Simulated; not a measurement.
# Cl₂GeH₃N: single points with varied inputs

How do the results and run time of Cl₂GeH₃N respond when the settings are drawn wide?

Program: an electronic-structure code, Gaussian basis. Level of theory: the settings change from run to run. These are calculated values, not measurements.

## (1) The geometry

The geometry comes from an earlier relaxation with PBE0-D4 in a triple-zeta def2 set; it is a stationary point, not always the lowest conformer.

SMILES `[NH2][GeH]([Cl])[Cl]`, 7 atoms, charge 0, spin multiplicity 1.

Atoms are counted from 1 here; the program's logs count them from 0.

Bond lengths: N1–Ge2 1.810 Å, N1–H5 1.010 Å, N1–H6 1.010 Å, Ge2–Cl3 2.138 Å, Ge2–Cl4 2.138 Å, Ge2–H7 1.533 Å. Angles: Ge2–N1–H5 115.5°, Ge2–N1–H6 115.5°, H5–N1–H6 110.8°, N1–Ge2–Cl3 106.0°, N1–Ge2–Cl4 106.0°, N1–Ge2–H7 120.0°, Cl3–Ge2–Cl4 110.6°, Cl3–Ge2–H7 107.0°, Cl4–Ge2–H7 107.0°.

## (2) revPBE/pcseg-2

Set apart from the defaults: unrestricted orbitals, density fitting with def2-universal-jkfit, relativity set to scalar.

The input, in.yaml:

```yaml
crystal:
  periodic: [false, false, false]
  atoms:
    - {symbol: N, position_ang: [-0.722974, 0.919398, 0.109114]}
    - {symbol: Ge, position_ang: [0.400297, -0.488136, -0.068618]}
    - {symbol: Cl, position_ang: [0.183331, -1.645917, 1.715652]}
    - {symbol: Cl, position_ang: [-0.293912, -1.587094, -1.766116]}
    - {symbol: H, position_ang: [-0.592847, 1.476659, 0.941085]}
    - {symbol: H, position_ang: [-0.814428, 1.508494, -0.705913]}
    - {symbol: H, position_ang: [1.901833, -0.251404, -0.270804]}
basis:
  gaussian: {orbitals: pcseg-2, fitting: {mean_field: def2-universal-jkfit}}
magnetization: {spin_polarized: true, initial_magnetization: 0}
hamiltonian: {xc: {name: revPBE}, pseudopotentials: {relativity: scalar}}
output: {forces: true}
```

Launch:

```bash
> dft run in.yaml --threads 4 --pin off --events-out ev --progress --plain --max-ram 10444MiB
```

Log (excerpt; [...] marks lines left out):

```text
Functional definition: revPBE
  name "revPBE"
  cite "Zhang & Yang, Phys. Rev. Lett. 80, 890 (1998) doi:10.1103/PhysRevLett.80.890"
  cite "Perdew, Burke & Ernzerhof, Phys. Rev. Lett. 77, 3865 (1996) doi:10.1103/PhysRevLett.77.3865"
[...]
653 factors; integrals over basis functions are off by at most 1.2e0 eV
[...]
mean field -83637.30131142 eV, -3073.6141317956 hartree, gradient 2.9e-5 eV, S^2 0.000000; 0 other end points of the search recorded, 0 dependent functions left out
[...]
reference -83637.30136334 eV, -3073.6141337039 hartree; 38, 38 occupied and 145, 145 virtual orbitals, 653 factors
Total energy: -83637.30136334 eV, -3073.6141337039 hartree
Relativity: scalar
Atom 0 at    -0.722974     0.919398     0.109114 Å, force    -0.363271    -0.062535     0.048956 eV/Å
Atom 1 at     0.400297    -0.488136    -0.068618 Å, force     0.444770     0.153879    -0.059244 eV/Å
Atom 2 at     0.183331    -1.645917     1.715652 Å, force    -0.028958    -0.245465     0.395819 eV/Å
Atom 3 at    -0.293912    -1.587094    -1.766116 Å, force    -0.135266    -0.233503    -0.382176 eV/Å
Atom 4 at    -0.592847     1.476659     0.941085 Å, force     0.074905     0.196577     0.287295 eV/Å
Atom 5 at    -0.814428     1.508494    -0.705913 Å, force    -0.002210     0.206622    -0.289259 eV/Å
Atom 6 at     1.901833    -0.251404    -0.270804 Å, force     0.010029    -0.015575    -0.001392 eV/Å
Dipole moment:     0.207140     0.594757    -0.017492 e Å
```

It took 1.9 s on 4 threads of Intel Xeon Platinum 8375C at 2.90GHz, shared host; peak memory 0.29 GiB.

Largest force 0.474 eV/Å, dipole 3.03 D, ⟨S²⟩ 0.000.

## (3) LC-wPBE/def2-mTZVPP

Edit in.yaml of step 2 so:

```diff
@@ -11,5 +11,4 @@
 basis:
-  gaussian: {orbitals: pcseg-2, fitting: {mean_field: def2-universal-jkfit}}
-magnetization: {spin_polarized: true, initial_magnetization: 0}
-hamiltonian: {xc: {name: revPBE}, pseudopotentials: {relativity: scalar}}
+  gaussian: {orbitals: def2-mTZVPP}
+hamiltonian: {xc: {name: LC-wPBE}}
 output: {forces: true}
```

Launched as before.

Log (excerpt; [...] marks lines left out):

```text
Functional definition: LC-wPBE
  name "LC-wPBE"
  cite "Vydrov & Scuseria, J. Chem. Phys. 125, 234109 (2006) doi:10.1063/1.2409292"
  cite "Heyd & Scuseria, J. Chem. Phys. 120, 7274 (2004) doi:10.1063/1.1668634"
  cite "Ernzerhof & Perdew, J. Chem. Phys. 109, 3313 (1998) doi:10.1063/1.476928"
  cite "Perdew, Burke & Ernzerhof, Phys. Rev. Lett. 77, 3865 (1996) doi:10.1103/PhysRevLett.77.3865"
  parent pbe
[...]
1195 factors; their error is unknown
416 factors; integrals over basis functions are off by at most 9.8e-6 eV
[...]
mean field -83091.22835771 eV, -3053.5463208882 hartree, gradient 4.8e-5 eV, S^2 0.000000; 0 other end points of the search recorded, 0 dependent functions left out
[...]
reference -83091.22835771 eV, -3053.5463208885 hartree; 38, 38 occupied and 91, 91 virtual orbitals, 1195 factors
Total energy: -83091.22835771 eV, -3053.5463208885 hartree
Atom 0 at    -0.722974     0.919398     0.109114 Å, force     0.187180    -0.138524    -0.026329 eV/Å
Atom 1 at     0.400297    -0.488136    -0.068618 Å, force     0.070426    -0.014817    -0.011435 eV/Å
Atom 2 at     0.183331    -1.645917     1.715652 Å, force     0.020162     0.079299    -0.146626 eV/Å
Atom 3 at    -0.293912    -1.587094    -1.766116 Å, force     0.059490     0.073053     0.137521 eV/Å
Atom 4 at    -0.592847     1.476659     0.941085 Å, force    -0.024222     0.016397     0.015338 eV/Å
Atom 5 at    -0.814428     1.508494    -0.705913 Å, force    -0.026845     0.015634    -0.007637 eV/Å
Atom 6 at     1.901833    -0.251404    -0.270804 Å, force    -0.286191    -0.031041     0.039167 eV/Å
Dipole moment:     0.243580     0.628712    -0.021847 e Å
```

It took 1.4 s on 4 threads of Intel Xeon Platinum 8375C at 2.90GHz, shared host; peak memory 0.25 GiB.

Largest force 0.291 eV/Å, dipole 3.24 D.

## (4) PBE0-DH/aug-pcseg-2

Set apart from the defaults: finite nuclei.

Edit in.yaml of step 3 so:

```diff
@@ -11,4 +11,4 @@
 basis:
-  gaussian: {orbitals: def2-mTZVPP}
-hamiltonian: {xc: {name: LC-wPBE}}
+  gaussian: {orbitals: aug-pcseg-2, nuclear_model: gaussian}
+hamiltonian: {xc: {name: PBE0-DH}}
 output: {forces: true}
```

The command is unchanged.

Log (excerpt; [...] marks lines left out):

```text
Functional definition: PBE0-DH
  name "PBE0-DH"
  cite "Brémond & Adamo, J. Chem. Phys. 135, 024106 (2011) doi:10.1063/1.3604569"
  cite "Perdew, Burke & Ernzerhof, Phys. Rev. Lett. 77, 3865 (1996) doi:10.1103/PhysRevLett.77.3865"
[...]
1717 factors; integrals over basis functions are off by at most 8.0e-4 eV
[...]
mean field -83083.51631481 eV, -3053.2629085391 hartree, gradient 6.1e-6 eV, S^2 0.000000; 0 other end points of the search recorded, 0 dependent functions left out
20 core orbitals not correlated: weight in the atoms' cores, before any rotation towards them, 1.000 or more for the frozen orbitals, at most 0.000 for the correlated occupied ones
reference -83083.51634966 eV, -3053.2629098199 hartree; 18, 18 occupied and 236, 236 virtual orbitals, 1717 factors
second order -26.13097375 eV of doubles, -0.00000000 eV of singles
[...]
Total energy: -83086.78272138 eV, -3053.3829467665 hartree
Atom 0 at    -0.722974     0.919398     0.109114 Å, force     0.164196     0.017764    -0.020278 eV/Å
Atom 1 at     0.400297    -0.488136    -0.068618 Å, force    -0.052771     0.028132     0.006427 eV/Å
Atom 2 at     0.183331    -1.645917     1.715652 Å, force     0.012847     0.091769    -0.155221 eV/Å
Atom 3 at    -0.293912    -1.587094    -1.766116 Å, force     0.054804     0.085321     0.148204 eV/Å
Atom 4 at    -0.592847     1.476659     0.941085 Å, force    -0.026176    -0.098759    -0.166513 eV/Å
Atom 5 at    -0.814428     1.508494    -0.705913 Å, force     0.018657    -0.106309     0.163776 eV/Å
Atom 6 at     1.901833    -0.251404    -0.270804 Å, force    -0.171558    -0.017918     0.023605 eV/Å
Dipole moment:     0.224096     0.588224    -0.019897 e Å
```

Wall time 16 s (4 threads of Intel Xeon Platinum 8375C at 2.90GHz, shared host); peak memory 1.1 GiB.

Largest force 0.196 eV/Å, dipole 3.02 D.

## (5) r2SCANh/aug-cc-pVTZ

Options: charge -1, multiplicity 2, D3(BJ) dispersion.

Edit in.yaml of step 4 so:

```diff
@@ -11,4 +11,6 @@
 basis:
-  gaussian: {orbitals: aug-pcseg-2, nuclear_model: gaussian}
-hamiltonian: {xc: {name: PBE0-DH}}
+  gaussian: {orbitals: aug-cc-pVTZ}
+total_charge: -1
+magnetization: {spin_polarized: true, initial_magnetization: 1}
+hamiltonian: {xc: {name: r2SCANh}, dispersion: d3bj}
 output: {forces: true}
```

Same command.

Log (excerpt; [...] marks lines left out):

```text
Warning: the engine holds no damping parameters fitted to this dispersion correction and functional, so the run takes those fitted to r2scanh beside the three-body term, which d3bj leaves out (hamiltonian.dispersion, under Limitations)
Functional definition: r2SCANh
  name "r2SCANh"
  cite "Bursch, Neugebauer, Ehlert & Grimme, J. Chem. Phys. 156, 134105 (2022) doi:10.1063/5.0086040"
  cite "Furness, Kaplan, Ning, Perdew & Sun, J. Phys. Chem. Lett. 11, 8208 (2020) doi:10.1021/acs.jpclett.0c02405"
  cite "Furness, Kaplan, Ning, Perdew & Sun, J. Phys. Chem. Lett. 11, 9248 (2020) doi:10.1021/acs.jpclett.0c03077"
  parent r2scan
[...]
1539 factors; their error is unknown
[...]
mean field -83104.85749149 eV, -3054.0471823168 hartree, gradient 2.0e-7 eV, S^2 0.750193; 10 other end points of the search recorded, 0 dependent functions left out
[...]
reference -83104.85753312 eV, -3054.0471838467 hartree; 39, 38 occupied and 235, 236 virtual orbitals, 1539 factors
Total energy: -83104.91189288 eV, -3054.0491815308 hartree
Atom 0 at    -0.722974     0.919398     0.109114 Å, force    -0.037882    -0.778029    -0.007295 eV/Å
Atom 1 at     0.400297    -0.488136    -0.068618 Å, force    -0.008292     1.133166     0.019767 eV/Å
Atom 2 at     0.183331    -1.645917     1.715652 Å, force     0.025705    -0.306457     0.224242 eV/Å
Atom 3 at    -0.293912    -1.587094    -1.766116 Å, force    -0.036911    -0.300139    -0.234231 eV/Å
Atom 4 at    -0.592847     1.476659     0.941085 Å, force     0.097015     0.246683     0.176900 eV/Å
Atom 5 at    -0.814428     1.508494    -0.705913 Å, force     0.048623     0.252804    -0.187572 eV/Å
Atom 6 at     1.901833    -0.251404    -0.270804 Å, force    -0.088258    -0.248028     0.008188 eV/Å
Dipole moment:     0.628278    -2.332719    -0.125546 e Å
```

Run time: 80 s. Hardware: 4 threads of Intel Xeon Platinum 8375C at 2.90GHz, shared host; peak memory 2 GiB.

Largest force 1.133 eV/Å, ⟨S²⟩ 0.750.

## (6) B97/6-31G*

Options: charge -1, multiplicity 2, high accuracy.

Edit in.yaml of step 5 so:

```diff
@@ -11,6 +11,7 @@
 basis:
-  gaussian: {orbitals: aug-cc-pVTZ}
+  gaussian: {orbitals: "6-31G*"}
 total_charge: -1
 magnetization: {spin_polarized: true, initial_magnetization: 1}
-hamiltonian: {xc: {name: r2SCANh}, dispersion: d3bj}
+hamiltonian: {xc: {name: B97}}
+accuracy: high
 output: {forces: true}
```

The command is unchanged.

Log (excerpt; [...] marks lines left out):

```text
Functional definition: B97
  name "B97"
  cite "Becke, J. Chem. Phys. 107, 8554 (1997) doi:10.1063/1.475007"
[...]
      + integral(e_c_pw_opposite_spin*poly(b97_u_opposite, cos0, cos1, cos2))
1904 factors; integrals over basis functions are off by at most 4.1e-9 eV
[...]
mean field -83088.16317649 eV, -3053.4336775561 hartree, gradient 7.5e-8 eV, S^2 0.751356; 6 other end points of the search recorded, 0 dependent functions left out
[...]
reference -83088.16317929 eV, -3053.4336776590 hartree; 39, 38 occupied and 55, 56 virtual orbitals, 1904 factors
Total energy: -83088.16317929 eV, -3053.4336776590 hartree
Atom 0 at    -0.722974     0.919398     0.109114 Å, force    -1.279780     1.485197     0.196199 eV/Å
Atom 1 at     0.400297    -0.488136    -0.068618 Å, force     0.790217     0.251522    -0.105284 eV/Å
Atom 2 at     0.183331    -1.645917     1.715652 Å, force    -0.208319    -2.008019     4.270849 eV/Å
Atom 3 at    -0.293912    -1.587094    -1.766116 Å, force    -1.354810    -1.860897    -4.115107 eV/Å
Atom 4 at    -0.592847     1.476659     0.941085 Å, force     0.058059     0.531339     0.363992 eV/Å
Atom 5 at    -0.814428     1.508494    -0.705913 Å, force    -0.038878     0.548075    -0.346639 eV/Å
Atom 6 at     1.901833    -0.251404    -0.270804 Å, force     2.033512     1.052784    -0.264010 eV/Å
Dipole moment:     0.108318     0.684512    -0.003070 e Å
```

Run time: 21 s. Hardware: 4 threads of Intel Xeon Platinum 8375C at 2.90GHz, shared host; peak memory 1 GiB.

Largest force 4.724 eV/Å, ⟨S²⟩ 0.751.

(Part 1 of 2 ends here.)
